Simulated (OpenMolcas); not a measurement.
# C14H10 (anthracene): a chain of runs

We compute the energy (HF/ANO-S-MB), then the energy (CASSCF(8,8)/ANO-S-VDZ), then a single-point energy (CASPT2(8,8)/ANO-S-VDZ) of C14H10 (anthracene). 

The calculation is run with OpenMolcas 26.06.

**What is known from experiment.**

Anthracene is a planar, closed-shell aromatic molecule of three benzene rings fused in a line, with four adjacent hydrogens on each outer ring and two isolated ones on the middle ring.

The out-of-plane bends reflect this division. In a jet-cooled argon molecular beam, IR-UV ion dip spectroscopy puts the bend of the outer quartets at $724.8\ \mathrm{cm^{-1}}$ and that of the solo hydrogens at $877.6\ \mathrm{cm^{-1}}$ [3]. Further bands lie at $956.3$ (very weak), $1149.0$ and $1313.1\ \mathrm{cm^{-1}}$ [3].

In the CH-stretch region, IR-UV ion depletion of cold, mass-selected molecules resolves a feature that earlier cavity ring-down work had reported as a single band into a pair, one component at $3030.0\ \mathrm{cm^{-1}}$ and the other at $3033.7\ \mathrm{cm^{-1}}$ [2]. Anharmonicity is decisive here: harmonic CH stretches come out some 4% higher than observed fundamentals.

The $\pi$ system governs the near-ultraviolet absorption. The $S_1 \leftarrow S_0$ transition has its 0-0 band at $27697.0\ \mathrm{cm^{-1}}$ in the cold beam, the excitation frequency used for two-colour resonant ionization and located by a short scan [2]. In a neon matrix at 6 K the same origin is found in absorption at $3634 \pm 3$ Å, followed by a vibronic progression to shorter wavelength [1]. The matrix value is lower in energy by about 0.02 eV, a redshift attributable to the neon host, so the beam value is the better reference for the free molecule. The broad, multiply peaked $\beta$ band reaches its maximum at $2374 \pm 3$ Å in the same matrix [1].

Sources

[1] "On the relevance of polyynyl-substituted PAHs to astrophysics" (2012, arXiv:1204.0887)
[2] "High-resolution IR absorption spectroscopy of polycyclic aromatic hydrocarbons: the realm of anharmonicity" (2015, arXiv:1510.04948)
[3] "Anharmonicity in the mid-infrared spectra of polycyclic aromatic hydrocarbons: Molecular beam spectroscopy and calculations" (2019, arXiv:1907.09351)

This is context; the session makes no direct comparison.

## Step 1: The structure to begin with

C14H10: 24 atoms, total charge 0, spin state singlet. SMILES: `c1ccc2cc3ccccc3cc2c1`. Geometry: relaxed at GFN2-xTB.

Some bond lengths: C1–C2 1.411 Å, C2–C3 1.361 Å, C3–C4 1.418 Å, C4–C5 1.392 Å, C5–C6 1.392 Å, C6–C7 1.419 Å, C7–C8 1.361 Å, C8–C9 1.411 Å, C9–C10 1.361 Å, C6–C11 1.431 Å, C10–C11 1.418 Å, C11–C12 1.392 Å, C4–C13 1.430 Å, C12–C13 1.392 Å, C1–C14 1.361 Å, C13–C14 1.418 Å. Some angles: C1–C2–C3 120.4°, C2–C1–C14 120.4°, C2–C3–C4 120.9°, C3–C4–C5 122.2°, C3–C4–C13 118.6°, C5–C4–C13 119.2°, C4–C5–C6 121.6°, C5–C6–C7 122.2°, C5–C6–C11 119.2°, C7–C6–C11 118.6°.

## Step 2: A single-point energy at HF/ANO-S-MB (run 1)

File step1.input:

```
&gateway
  coord
  24
  angstrom
  C       -1.519420      -3.319470      -0.609990
  C       -2.162970      -2.945110       0.589050
  C       -1.883070      -1.750700       1.177780
  C       -0.942470      -0.857600       0.603560
  C       -0.636200       0.369960       1.184340
  C        0.289390       1.237320       0.611160
  C        0.610860       2.490620       1.192730
  C        1.520350       3.318910       0.610880
  C        2.163880       2.944580      -0.588300
  C        1.882600       1.751020      -1.178380
  C        0.941160       0.858460      -0.604670
  C        0.634670      -0.368890      -1.185400
  C       -0.290430      -1.236740      -0.611730
  C       -0.610760      -2.490480      -1.192550
  H       -1.757450      -4.272640      -1.059220
  H       -2.880620      -3.619820       1.032810
  H       -2.373070      -1.458890       2.096050
  H       -1.129880       0.656470       2.103300
  H        0.115790       2.770940       2.111800
  H        1.761010       4.271220       1.060950
  H        2.882380       3.618900      -1.031350
  H        2.371540       1.459610      -2.097240
  H        1.127810      -0.655710      -2.104540
  H       -0.115120      -2.771970      -2.111050
  basis=ANO-S-MB
  group=NoSym

&seward

&scf
  prorbitals=1 1
```

On the command line:

```bash
$ export MOLCAS_MEM=1860
$ pymolcas step1.input > step1.log
```

Standard output, cut to the lines that bear on the results:

```text
--- Start Module: gateway ---
[...]
--- Stop Module: gateway /rc=_RC_ALL_IS_WELL_ ---
--- Start Module: seward ---
[...]
      Basis functions           80
--- Stop Module: seward /rc=_RC_ALL_IS_WELL_ ---
[...]
--- Start Module: scf ---
[...]
       Convergence after  10 Iterations
[...]
::    Total SCF energy                               -534.8906720759
[...]
      Total spin, S                                     0.0000000000
[...]
      Total electronic charge=   94.000000
      Total            charge=   -0.000000
[...]
      Dipole Moment (debye):
      Origin of the operator (angstrom)=   -0.0001    0.0001   -0.0001
                   X=  2.4256E-03               Y= -1.1533E-03               Z=  1.0876E-03           Total=  2.8977E-03
      Quadrupole Moment (debye*angstrom):
[...]
--- Stop Module: scf /rc=_RC_ALL_IS_WELL_ ---
[...]
```

Run time: 16 s. Hardware: 1 thread of Arm Neoverse V2, shared host; peak memory 0.45 GiB.

## Step 3: The energy at CASSCF(8,8)/ANO-S-VDZ (RICD fitting) (run 2)

File step2.input:

```
&GATEWAY
Coord
24
angstrom
C       -1.519420      -3.319470      -0.609990
C       -2.162970      -2.945110       0.589050
C       -1.883070      -1.750700       1.177780
C       -0.942470      -0.857600       0.603560
C       -0.636200       0.369960       1.184340
C        0.289390       1.237320       0.611160
C        0.610860       2.490620       1.192730
C        1.520350       3.318910       0.610880
C        2.163880       2.944580      -0.588300
C        1.882600       1.751020      -1.178380
C        0.941160       0.858460      -0.604670
C        0.634670      -0.368890      -1.185400
C       -0.290430      -1.236740      -0.611730
C       -0.610760      -2.490480      -1.192550
H       -1.757450      -4.272640      -1.059220
H       -2.880620      -3.619820       1.032810
H       -2.373070      -1.458890       2.096050
H       -1.129880       0.656470       2.103300
H        0.115790       2.770940       2.111800
H        1.761010       4.271220       1.060950
H        2.882380       3.618900      -1.031350
H        2.371540       1.459610      -2.097240
H        1.127810      -0.655710      -2.104540
H       -0.115120      -2.771970      -2.111050
Basis
ANO-S-MB
Group
NoSym
&SEWARD
&RASSCF
FileOrb
$CurrDir/step1.ScfOrb
Spin
1
Nactel
8 0 0
Inactive
43
Ras2
8
OrbListing
Nothing
>>> COPY $Project.RunFile RUNFIL1
>>> COPY $Project.RasOrb INPORB
&GATEWAY
Coord
24
angstrom
C       -1.519420      -3.319470      -0.609990
C       -2.162970      -2.945110       0.589050
C       -1.883070      -1.750700       1.177780
C       -0.942470      -0.857600       0.603560
C       -0.636200       0.369960       1.184340
C        0.289390       1.237320       0.611160
C        0.610860       2.490620       1.192730
C        1.520350       3.318910       0.610880
C        2.163880       2.944580      -0.588300
C        1.882600       1.751020      -1.178380
C        0.941160       0.858460      -0.604670
C        0.634670      -0.368890      -1.185400
C       -0.290430      -1.236740      -0.611730
C       -0.610760      -2.490480      -1.192550
H       -1.757450      -4.272640      -1.059220
H       -2.880620      -3.619820       1.032810
H       -2.373070      -1.458890       2.096050
H       -1.129880       0.656470       2.103300
H        0.115790       2.770940       2.111800
H        1.761010       4.271220       1.060950
H        2.882380       3.618900      -1.031350
H        2.371540       1.459610      -2.097240
H        1.127810      -0.655710      -2.104540
H       -0.115120      -2.771970      -2.111050
Basis
ANO-S-VDZ
Group
NoSym
RICD
&SEWARD
>>> COPY $Project.RunFile RUNFIL2
&EXPBAS
&RASSCF
FileOrb
$Project.ExpOrb
Spin
1
Nactel
8 0 0
Inactive
43
Ras2
8
OrbListing
Nothing
```

On the command line:

```bash
$ export MOLCAS_MEM=1860
$ pymolcas step2.input > step2.log
```

Standard output, cut to the lines that bear on the results:

```text
--- Start Module: gateway ---
[...]
--- Stop Module: gateway /rc=_RC_ALL_IS_WELL_ ---
[...]
      Basis functions           80
[...]
      Number of active orbitals                  8
[...]
      Spin quantum number                      0.0
[...]
      Active orbitals                            8
[...]
      Number of CSFs                          1764
[...]
      Number of root(s) required                 1
[...]
      Convergence after 38 iterations
[...]
      printout of CI-coefficients larger than  0.05 for root  1
      energy=    -534.979046
      conf/sym  11111111     Coeff  Weight
             1  22220000   0.92247 0.85095
            18  22202000  -0.15643 0.02447
            29  22udud00   0.07728 0.00597
            41  2u2du0d0   0.12129 0.01471
            54  u22du00d  -0.11182 0.01250
            60  22020200  -0.06352 0.00404
[...]
      Natural orbitals and occupation numbers for root  1
      sym 1:   1.943513   1.922156   1.945856   1.874179   0.126911   0.053445   0.077838   0.056102
      ************************************************************************************************************************
      *                                                    Final results                                                     *
[...]
::    RASSCF root number  1 Total energy:   -534.97904636
[...]
      Basis functions          146
[...]
--- Start Module: expbas ---
[...]
--- Stop Module: expbas /rc=_RC_ALL_IS_WELL_ ---
--- Start Module: rasscf ---
[...]
      Convergence after 16 iterations
[...]
      Natural orbitals and occupation numbers for root  1
      sym 1:   1.945148   1.928167   1.948657   1.889974   0.113180   0.049740   0.071939   0.053194
      ************************************************************************************************************************
      *                                                    Final results                                                     *
[...]
::    RASSCF root number  1 Total energy:   -535.92234278
[...]
      Total electronic charge=   94.000000
      Total            charge=   -0.000000
[...]
      Dipole Moment (debye):
      Origin of the operator (angstrom)=   -0.0001    0.0001   -0.0001
                   X=  9.1702E-02               Y= -2.5440E-02               Z= -1.4226E-01           Total=  1.7115E-01
      Quadrupole Moment (debye*angstrom):
[...]
--- Stop Module: rasscf /rc=_RC_ALL_IS_WELL_ ---
[...]
```

Wall time 44 s (1 thread of Arm Neoverse V2, shared host); peak memory 0.44 GiB.

## Step 4: A single-point energy at CASPT2(8,8)/ANO-S-VDZ (RICD fitting, ipea shift 0.25 Eh, pt2 variant SS) (run 3)

File step3.inp:

```
* C14H10 CASPT2
>>> EXPORT MOLCAS_PRINT=2
&GATEWAY
Coord
24
angstrom
C       -1.519420      -3.319470      -0.609990
C       -2.162970      -2.945110       0.589050
C       -1.883070      -1.750700       1.177780
C       -0.942470      -0.857600       0.603560
C       -0.636200       0.369960       1.184340
C        0.289390       1.237320       0.611160
C        0.610860       2.490620       1.192730
C        1.520350       3.318910       0.610880
C        2.163880       2.944580      -0.588300
C        1.882600       1.751020      -1.178380
C        0.941160       0.858460      -0.604670
C        0.634670      -0.368890      -1.185400
C       -0.290430      -1.236740      -0.611730
C       -0.610760      -2.490480      -1.192550
H       -1.757450      -4.272640      -1.059220
H       -2.880620      -3.619820       1.032810
H       -2.373070      -1.458890       2.096050
H       -1.129880       0.656470       2.103300
H        0.115790       2.770940       2.111800
H        1.761010       4.271220       1.060950
H        2.882380       3.618900      -1.031350
H        2.371540       1.459610      -2.097240
H        1.127810      -0.655710      -2.104540
H       -0.115120      -2.771970      -2.111050
Basis
ANO-S-VDZ
Group
NoSym
RICD
&SEWARD
&RASSCF
FileOrb
$CurrDir/step2.RasOrb
Spin
1
Nactel
8 0 0
Inactive
43
Ras2
8
OrbListing
Nothing
&CASPT2
Imaginary
0.2
```

On the command line:

```bash
$ export MOLCAS_MEM=1860
$ pymolcas step3.inp > step3.log
```

Standard output, cut to the lines that bear on the results:

```text
--- Start Module: gateway ---
[...]
--- Stop Module: gateway /rc=_RC_ALL_IS_WELL_ ---
[...]
      Basis functions          146
[...]
--- Start Module: rasscf ---
[...]
      Number of active orbitals                  8
[...]
      Spin quantum number                      0.0
[...]
      Active orbitals                            8
[...]
      Number of CSFs                          1764
[...]
      Number of root(s) required                 1
[...]
      Convergence after  6 iterations
[...]
      printout of CI-coefficients larger than  0.05 for root  1
      energy=    -535.922343
      conf/sym  11111111     Coeff  Weight
             1  22220000  -0.92893 0.86291
            18  22202000   0.14297 0.02044
            29  22udud00  -0.07194 0.00518
            41  2u2du0d0  -0.11753 0.01381
            54  u22du00d   0.10614 0.01127
            60  22020200   0.07310 0.00534
[...]
      Natural orbitals and occupation numbers for root  1
      sym 1:   1.945142   1.928167   1.948656   1.889981   0.113174   0.049740   0.071940   0.053202
      ************************************************************************************************************************
      *                                                    Final results                                                     *
[...]
::    RASSCF root number  1 Total energy:   -535.92234281
[...]
      Total electronic charge=   94.000000
      Total            charge=   -0.000000
[...]
      Dipole Moment (debye):
      Origin of the operator (angstrom)=   -0.0001    0.0001   -0.0001
                   X=  9.1559E-02               Y= -2.5546E-02               Z= -1.4215E-01           Total=  1.7100E-01
      Quadrupole Moment (debye*angstrom):
[...]
--- Stop Module: rasscf /rc=_RC_ALL_IS_WELL_ ---
[...]
--- Start Module: caspt2 ---
[...]
      E2 (Variational):          -1.0379396163
      Total energy:            -536.9602824274
[...]
      Reference weight:           0.69581
[...]
::    CASPT2 Root  1     Total energy:   -536.96028243
[...]
--- Stop Module: caspt2 /rc=_RC_ALL_IS_WELL_ ---
[...]
```

Wall time 28 s (1 thread of Arm Neoverse V2, shared host); peak memory 0.14 GiB.

## Step 5: Summary of results

| quantity | value |
| --- | --- |
| run 1, HF/ANO-S-MB: total energy | -534.89067 Eh |
| run 1, HF/ANO-S-MB: dipole moment | 0.00 D |
| run 1, HF/ANO-S-MB: HOMO energy | -10.13 eV |
| run 1, HF/ANO-S-MB: LUMO energy | -1.09 eV |
| run 1, HF/ANO-S-MB: HOMO–LUMO gap | 9.04 eV |
| run 2, CASSCF(8,8)/ANO-S-VDZ: total energy | -535.92234 Eh |
| run 2, CASSCF(8,8)/ANO-S-VDZ: dipole moment (CASSCF density) | 0.17 D |
| run 3, CASPT2(8,8)/ANO-S-VDZ: total energy | -536.96028 Eh |
| run 3, CASPT2(8,8)/ANO-S-VDZ: dipole moment (CASSCF density) | 0.17 D |

What this shows: Mulliken charges (run 1, HF/ANO-S-MB) run from -0.25 on C2 to +0.25 on H15; they depend strongly on the basis. The shape has a centre of inversion, so the dipole (run 2, CASSCF(8,8)/ANO-S-VDZ) should vanish: the solution has broken the symmetry. Mulliken charges (run 3, CASPT2(8,8)/ANO-S-VDZ) of the CASSCF density run from -0.30 on C12 to +0.25 on H16.
